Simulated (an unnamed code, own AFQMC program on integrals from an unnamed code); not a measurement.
# AlGaBH (triplet): quantum Monte Carlo beside coupled cluster, cc-pVDZ, part 2 of 2

unnamed code, Gaussian basis, and an in-house AFQMC program on its integrals; all values are calculated; cc-pVDZ, frozen cores. Earlier steps stand in the parts before.

## 13. Free-projection AFQMC, CISD trial on UHF

It reads the integrals that the CCSD(T) run on this determinant wrote.

Command:

```console
$ afqmc ham --method free --trial cisd --walkers 60 --time-step 0.03 --max-blocks 80 --target-error 0.00038 --factor-cut 1e-05 --seed 1539 --times 0,0.21,0.42,0.81,1.2,1.8,2.4,3 --taylor-order 8
```

Output:

```text
orbitals 44  electrons 6 4  factors 349 of 681
reference energy -2190.23716321 Eh
CCSD correlation -0.18563526 Eh in 21 cycles, weight of the determinant in the CISD state 0.7158
repeat  energy at the last time / Eh  error
    10  -2190.431854  0.001754
    20  -2190.430102  0.001298
    30  -2190.431232  0.001133
    40  -2190.432484  0.001047
    50  -2190.432430  0.000886
    60  -2190.432010  0.000785
    70  -2190.431844  0.000715
    80  -2190.432234  0.000660
time / (1/Eh)  energy / Eh  error  mean overlap
  0.00  -2190.422542  0.000208  1.3949
  0.21  -2190.424858  0.000259  1.3955
  0.42  -2190.426708  0.000253  1.3956
  0.81  -2190.429463  0.000272  1.3770
  1.20  -2190.430608  0.000292  1.3737
  1.80  -2190.431153  0.000461  1.3972
  2.40  -2190.432072  0.000586  1.4050
  3.00  -2190.432234  0.000660  1.4167
energy -2190.432234 +/- 0.000660 Eh
```

Energy -59604.6976 ± 0.0180 eV. Caveats: remainder of the start not in the error; start is not spin pure; error above the target.

## 14. CCSD(T) on ROHF

Contents of in.yaml:

```yaml
crystal:
  periodic: [false, false, false]
  atoms:
    - {symbol: Al, position_ang: [0.000000, -0.242762, 2.198661]}
    - {symbol: Ga, position_ang: [0.000000, 0.222201, -0.474325]}
    - {symbol: B, position_ang: [0.000000, -0.994062, -2.351770]}
    - {symbol: H, position_ang: [0.000000, 1.790187, -0.820383]}
basis:
  gaussian: {orbitals: cc-pVDZ}
magnetization: {spin_polarized: false, initial_magnetization: 2}
correlation: {method: ccsd_t, electrons: outside_noble_gas, hamiltonian_folder: ham}
```

Command:

```console
$ dft run in.yaml --threads 1 --pin off --events-out ev --progress --plain --max-ram 1843MiB
```

Output, shortened:

```text
Functional definition: HF
  name "HF"
  cite "Fock, Z. Phys. 61, 126 (1930) doi:10.1007/BF01340294"
  parent pbe
[...]
681 factors; integrals over basis functions are off by at most 8.1e-4 eV
[...]
mean field -59599.25301592 eV, -2190.2321505106 hartree, gradient 1.5e-6 eV, S^2 2.000000; 20 other end points of the search recorded, 0 dependent functions left out
[...]
determinant -59599.25301592 eV, -2190.2321505106 hartree, with singles and doubles -59604.42145481 eV, -2190.4220871364 hartree
determinant -59598.77053650 eV, -2190.2144197187 hartree, with singles and doubles -59603.75068883 eV, -2190.3974369412 hartree
determinant -59598.31184936 eV, -2190.1975632774 hartree, with singles and doubles -59603.97033810 eV, -2190.4055089031 hartree
determinant -59598.20932796 eV, -2190.1937956852 hartree, with singles and doubles -59604.19773413 eV, -2190.4138655529 hartree
[...]
determinant -59596.92679427 eV, -2190.1466634417 hartree, with singles and doubles -59602.86990072 eV, -2190.3650685751 hartree
determinant -59599.25301592 eV, -2190.2321505106 hartree, with singles and doubles -59604.43582694 eV, -2190.4226153025 hartree
determinant -59598.31184936 eV, -2190.1975632774 hartree, with singles and doubles -59604.11488342 eV, -2190.4108208457 hartree
determinant -59598.20932796 eV, -2190.1937956852 hartree, with singles and doubles -59604.29747463 eV, -2190.4175309488 hartree
[...]
20 core orbitals not correlated: weight in the atoms' cores, before any rotation towards them, 0.999 or more for the frozen orbitals, at most 0.001 for the correlated occupied ones
reference -59599.25301592 eV, -2190.2321505106 hartree; 6, 4 occupied and 38, 40 virtual orbitals, 681 factors
second order -3.74607370 eV of doubles, -0.04524234 eV of singles
cycle   1  -5.18280800 eV  change    3.0e-6 eV  update   4.1e-6
perturbative correction -0.21922003 eV, -0.0080561874 hartree
Total energy: -59604.65504395 eV, -2190.4306713789 hartree
```

Wall time 44 s (1 thread of Arm Neoverse V1, shared host); peak memory 0.36 GiB.

From the report: correlation -5.4020 eV; T1 0.061; largest double amplitude 0.08.

This run also writes the integrals to the folder ham.

## 15. CCSDT(Q) on ROHF

in.yaml, as its differences from that of step 14:

```diff
@@ -10,2 +10,2 @@
 magnetization: {spin_polarized: false, initial_magnetization: 2}
-correlation: {method: ccsd_t, electrons: outside_noble_gas, hamiltonian_folder: ham}
+correlation: {method: ccsdt_q, electrons: outside_noble_gas}
```

Same command.

Output, shortened:

```text
Functional definition: HF
  name "HF"
  cite "Fock, Z. Phys. 61, 126 (1930) doi:10.1007/BF01340294"
  parent pbe
[...]
1246 factors; integrals over basis functions are off by at most 1.6e-7 eV
[...]
mean field -59599.25310300 eV, -2190.2321537105 hartree, gradient 2.3e-6 eV, S^2 2.000000; 20 other end points of the search recorded, 0 dependent functions left out
[...]
determinant -59599.25310300 eV, -2190.2321537105 hartree, with singles and doubles -59604.42156030 eV, -2190.4220910132 hartree
determinant -59598.77062237 eV, -2190.2144228744 hartree, with singles and doubles -59603.75079519 eV, -2190.3974408499 hartree
determinant -59598.31193699 eV, -2190.1975664975 hartree, with singles and doubles -59603.97043899 eV, -2190.4055126108 hartree
determinant -59598.20941416 eV, -2190.1937988532 hartree, with singles and doubles -59604.19781392 eV, -2190.4138684851 hartree
[...]
determinant -59599.25310300 eV, -2190.2321537105 hartree, with singles and doubles -59604.43593239 eV, -2190.4226191777 hartree
determinant -59598.31193699 eV, -2190.1975664975 hartree, with singles and doubles -59604.11498710 eV, -2190.4108246557 hartree
determinant -59598.20941416 eV, -2190.1937988532 hartree, with singles and doubles -59604.29756271 eV, -2190.4175341857 hartree
20 core orbitals not correlated: weight in the atoms' cores, before any rotation towards them, 0.999 or more for the frozen orbitals, at most 0.001 for the correlated occupied ones
reference -59599.25310300 eV, -2190.2321537105 hartree; 6, 4 occupied and 38, 40 virtual orbitals, 1246 factors
second order -3.74611617 eV of doubles, -0.04524231 eV of singles
cycle   1  -4.62818169 eV  change   -8.4e-1 eV  update   1.1e-1
[...]
cycle  38  -5.51235262 eV  change   -1.1e-7 eV  update   3.1e-7
perturbative correction -0.02883947 eV, -0.0010598311 hartree
Total energy: -59604.79429510 eV, -2190.4357887641 hartree
```

Wall time 1.9 min (1 thread of Arm Neoverse V1, shared host); peak memory 0.5 GiB.

From the report: correlation -5.5412 eV; T1 0.088; largest double amplitude 0.18.

## 16. Phaseless AFQMC, CISD trial on ROHF

It reads the integrals that the CCSD(T) run on this determinant wrote.

Command:

```console
$ afqmc ham --method phaseless --trial cisd --walkers 60 --populations 1 --least-time 40 --time-step 0.005 --steps-per-block 50 --equilibration-blocks 28 --max-blocks 300 --target-error 0.00038 --factor-cut 1e-05 --start spin_pure --seed 135 --release-times 0.24,0.51,0.99,1.62,2.4 --release-step 0.03 --release-every 4 --taylor-order 6
```

Output:

```text
orbitals 44  electrons 6 4  factors 349 of 681
reference energy -2190.23215051 Eh
CCSD correlation -0.19046432 Eh in 19 cycles, weight of the determinant in the CISD state 0.7641
energy of the start -2190.422615 Eh
 block  time / (1/Eh)  mean weight  energy / Eh
     1     0.250  1.0002  -2190.419086
     2     0.500  0.9987  -2190.419005
     3     0.750  0.9997  -2190.419022
     4     1.000  1.0012  -2190.419983
     5     1.250  1.0006  -2190.422414
     6     1.500  0.9992  -2190.421928
     7     1.750  1.0013  -2190.425027
     8     2.000  0.9987  -2190.425277
     9     2.250  1.0005  -2190.425204
    10     2.500  1.0000  -2190.428193
    17     4.250  1.0005  -2190.428794
    25     6.250  1.0014  -2190.430080
    33     8.250  1.0004  -2190.435864
    41    10.250  1.0015  -2190.427735
    49    12.250  1.0001  -2190.427425
    57    14.250  0.9999  -2190.430391
    65    16.250  1.0016  -2190.432389
    73    18.250  1.0011  -2190.428228
    81    20.250  1.0014  -2190.425747
    89    22.250  1.0005  -2190.438746
    97    24.250  0.9985  -2190.434617
   105    26.250  1.0013  -2190.431179
   113    28.250  1.0003  -2190.430893
   121    30.250  1.0019  -2190.435812
   129    32.250  1.0010  -2190.425160
   137    34.250  0.9989  -2190.432064
   145    36.250  1.0007  -2190.434212
   153    38.250  0.9997  -2190.425674
   161    40.250  0.9994  -2190.438626
   169    42.250  0.9997  -2190.434550
   177    44.250  0.9998  -2190.432699
   185    46.250  1.0003  -2190.444129
   193    48.250  1.0013  -2190.431589
   201    50.250  0.9997  -2190.434116
   209    52.250  0.9990  -2190.426469
   217    54.250  0.9989  -2190.440711
   225    56.250  1.0002  -2190.435324
   233    58.250  1.0000  -2190.435974
   241    60.250  1.0017  -2190.428499
   249    62.250  1.0001  -2190.434191
   257    64.250  1.0013  -2190.429806
   265    66.250  0.9990  -2190.428250
   273    68.250  0.9997  -2190.437051
   281    70.250  0.9966  -2190.433335
   289    72.250  1.0002  -2190.437253
   297    74.250  1.0016  -2190.427198
   305    76.250  1.0013  -2190.437256
   313    78.250  0.9990  -2190.434684
   321    80.250  1.0008  -2190.429661
blocks merged  error / Eh  count
     1  0.000286  300
     2  0.000373  150
     4  0.000463  75
     8  0.000534  37
    16  0.000613  18
    32  0.000499  9
released: time / (1/Eh)  energy / Eh  error  mean overlap
  0.24  -2190.433279  0.000648  0.9946
  0.51  -2190.433526  0.000578  0.9964
  0.99  -2190.433565  0.000617  1.0094
  1.62  -2190.433034  0.000711  1.0159
  2.40  -2190.433928  0.000990  0.9965
energy -2190.432223 +/- 0.000613 Eh
```

Energy -59604.6973 ± 0.0167 eV. Caveats: constraint bias not in the error; error above the target.

## 17. Phaseless AFQMC, single-determinant trial on ROHF

It reads the integrals that the CCSD(T) run on this determinant wrote.

Command:

```console
$ afqmc ham --method phaseless --trial hf --walkers 120 --populations 1 --least-time 40 --time-step 0.005 --steps-per-block 20 --equilibration-blocks 112 --max-blocks 600 --target-error 0.00114 --factor-cut 1e-05 --start spin_pure --seed 9935 --taylor-order 6
```

Output:

```text
orbitals 44  electrons 6 4  factors 349 of 681
reference energy -2190.23215051 Eh
CCSD correlation -0.19046432 Eh in 19 cycles, weight of the determinant in the CISD state 0.7641
energy of the start -2190.232151 Eh
 block  time / (1/Eh)  mean weight  energy / Eh
     1     0.100  1.0002  -2190.253090
     2     0.200  1.0012  -2190.271845
     3     0.300  0.9998  -2190.285136
     4     0.400  1.0007  -2190.297998
     5     0.500  1.0006  -2190.307084
     6     0.600  1.0023  -2190.321154
     7     0.700  0.9998  -2190.331140
     8     0.800  1.0004  -2190.344822
     9     0.900  1.0010  -2190.345159
    10     1.000  0.9994  -2190.351914
    18     1.800  1.0002  -2190.379866
    35     3.500  0.9995  -2190.415707
    52     5.200  1.0014  -2190.421445
    69     6.900  1.0001  -2190.420356
    86     8.600  1.0013  -2190.423777
   103    10.300  1.0008  -2190.429597
   120    12.000  0.9998  -2190.430768
   137    13.700  0.9981  -2190.422942
   154    15.400  0.9991  -2190.439251
   171    17.100  1.0003  -2190.449264
   188    18.800  0.9996  -2190.422283
   205    20.500  0.9996  -2190.406305
   222    22.200  1.0016  -2190.411683
   239    23.900  1.0006  -2190.420941
   256    25.600  0.9995  -2190.424138
   273    27.300  1.0011  -2190.439697
   290    29.000  1.0001  -2190.447660
   307    30.700  1.0018  -2190.436066
   324    32.400  0.9995  -2190.433279
   341    34.100  1.0017  -2190.416156
   358    35.800  1.0004  -2190.413124
   375    37.500  0.9995  -2190.429463
   392    39.200  1.0022  -2190.474144
   409    40.900  1.0022  -2190.440373
   426    42.600  1.0005  -2190.423419
   443    44.300  1.0013  -2190.449013
   460    46.000  0.9990  -2190.426285
   477    47.700  1.0002  -2190.404830
   494    49.400  0.9997  -2190.417279
   511    51.100  1.0010  -2190.438291
   528    52.800  1.0002  -2190.420232
   545    54.500  1.0004  -2190.429439
   562    56.200  1.0002  -2190.418465
   579    57.900  0.9918  -2190.421376
   596    59.600  0.9993  -2190.417822
   613    61.300  0.9997  -2190.416718
   630    63.000  1.0005  -2190.427573
   647    64.700  1.0003  -2190.420223
   664    66.400  1.0015  -2190.440349
   681    68.100  1.0008  -2190.437444
   698    69.800  0.9990  -2190.422051
blocks merged  error / Eh  count
     1  0.000589  600
     2  0.000794  300
     4  0.001051  150
     8  0.001367  75
    16  0.001687  37
    32  0.002079  18
    64  0.002236  9
energy -2190.428021 +/- 0.002079 Eh
```

Energy -59604.5829 ± 0.0566 eV. Caveats: constraint bias not in the error; error above the target.

## 18. Free-projection AFQMC, CISD trial on ROHF

It reads the integrals that the CCSD(T) run on this determinant wrote.

Command:

```console
$ afqmc ham --method free --trial cisd --walkers 60 --time-step 0.03 --max-blocks 80 --target-error 0.00038 --factor-cut 1e-05 --seed 1539 --times 0,0.21,0.42,0.81,1.2,1.8,2.4,3 --taylor-order 8
```

Output:

```text
orbitals 44  electrons 6 4  factors 349 of 681
reference energy -2190.23215051 Eh
CCSD correlation -0.19046432 Eh in 19 cycles, weight of the determinant in the CISD state 0.7641
repeat  energy at the last time / Eh  error
    10  -2190.432771  0.001828
    20  -2190.431243  0.001212
    30  -2190.432389  0.001007
    40  -2190.433004  0.000847
    50  -2190.432597  0.000726
    60  -2190.432601  0.000648
    70  -2190.432420  0.000566
    80  -2190.432442  0.000519
time / (1/Eh)  energy / Eh  error  mean overlap
  0.00  -2190.422459  0.000189  1.3068
  0.21  -2190.425051  0.000218  1.3067
  0.42  -2190.427087  0.000233  1.3014
  0.81  -2190.429646  0.000256  1.2883
  1.20  -2190.430817  0.000274  1.2847
  1.80  -2190.431956  0.000323  1.2933
  2.40  -2190.432812  0.000376  1.2883
  3.00  -2190.432442  0.000519  1.3130
energy -2190.432442 +/- 0.000519 Eh
```

Energy -59604.7032 ± 0.0141 eV. Caveats: remainder of the start not in the error.

## 19. AFQMC on the ladder

On the UHF determinant, counted from CCSDT(Q) (a yardstick, not exact):

```
                                                             level  energy (eV)  from CCSDT(Q) (kcal/mol)  statistical error (kcal/mol)
                                                                HF  -59599.3894                   +124.72                                       
                                                               MP2  -59602.9448                    +42.73                                       
                                                              CCSD  -59604.4408                     +8.23                                       
                                                           CCSD(T)  -59604.6582                     +3.22                                       
                                                          CCSDT(Q)  -59604.7978                      0.00                                       
               Phaseless AFQMC, CISD trial, step 0.005, 60 walkers  -59604.6816                     +2.68                          0.45
Phaseless AFQMC, single-determinant trial, step 0.005, 120 walkers  -59604.5711                     +5.23                          1.27
          Free-projection AFQMC, CISD trial, step 0.03, 60 walkers  -59604.6976                     +2.31                          0.41
```

On the ROHF determinant, counted from CCSDT(Q) (a yardstick, not exact):

```csv
level,energy (eV),from CCSDT(Q) (kcal/mol),statistical error (kcal/mol)
HF,-59599.2530,+127.78,
MP2,-59603.0443,+40.36,
CCSD,-59604.4358,+8.27,
CCSD(T),-59604.6550,+3.21,
CCSDT(Q),-59604.7943,0.00,
"Phaseless AFQMC, CISD trial, step 0.005, 60 walkers",-59604.6973,+2.24,0.38
"Phaseless AFQMC, single-determinant trial, step 0.005, 120 walkers",-59604.5829,+4.87,1.30
"Free-projection AFQMC, CISD trial, step 0.03, 60 walkers",-59604.7032,+2.10,0.33
```

The functionals' totals stand on their own zeros and serve differences with other points: PBE -59648.375 eV; r2SCAN -59659.434 eV; PBE0 -59650.022 eV; B3LYP -59663.117 eV; wB97M-V -59657.314 eV; B2PLYP -59645.478 eV.

## 20. What came out

What follows sums up all 2 parts.

```
                                                       quantity                  value
                                   CCSD(T) on UHF from CCSDT(Q)         +3.22 kcal/mol
               Phaseless AFQMC, CISD trial on UHF from CCSDT(Q)  +2.68 ± 0.45 kcal/mol
 Phaseless AFQMC, single-determinant trial on UHF from CCSDT(Q)  +5.23 ± 1.27 kcal/mol
         Free-projection AFQMC, CISD trial on UHF from CCSDT(Q)  +2.31 ± 0.41 kcal/mol
                                  CCSD(T) on ROHF from CCSDT(Q)         +3.21 kcal/mol
              Phaseless AFQMC, CISD trial on ROHF from CCSDT(Q)  +2.24 ± 0.38 kcal/mol
Phaseless AFQMC, single-determinant trial on ROHF from CCSDT(Q)  +4.87 ± 1.30 kcal/mol
        Free-projection AFQMC, CISD trial on ROHF from CCSDT(Q)  +2.10 ± 0.33 kcal/mol
```

What this shows: On UHF the phaseless walk with the CISD trial lies +2.68 kcal/mol from CCSDT(Q), 6 times its error bar. Free projection has no constraint; at the last time it gives +2.31 ± 0.41 kcal/mol, and from a start that isn't spin pure other spins can mix in. On ROHF the phaseless walk with the CISD trial lies +2.24 kcal/mol from CCSDT(Q), 6 times its error bar. Free projection has no constraint; at the last time it gives +2.10 ± 0.33 kcal/mol. Error bars are statistical and leave out the constraint, the time step and what remains of the start.
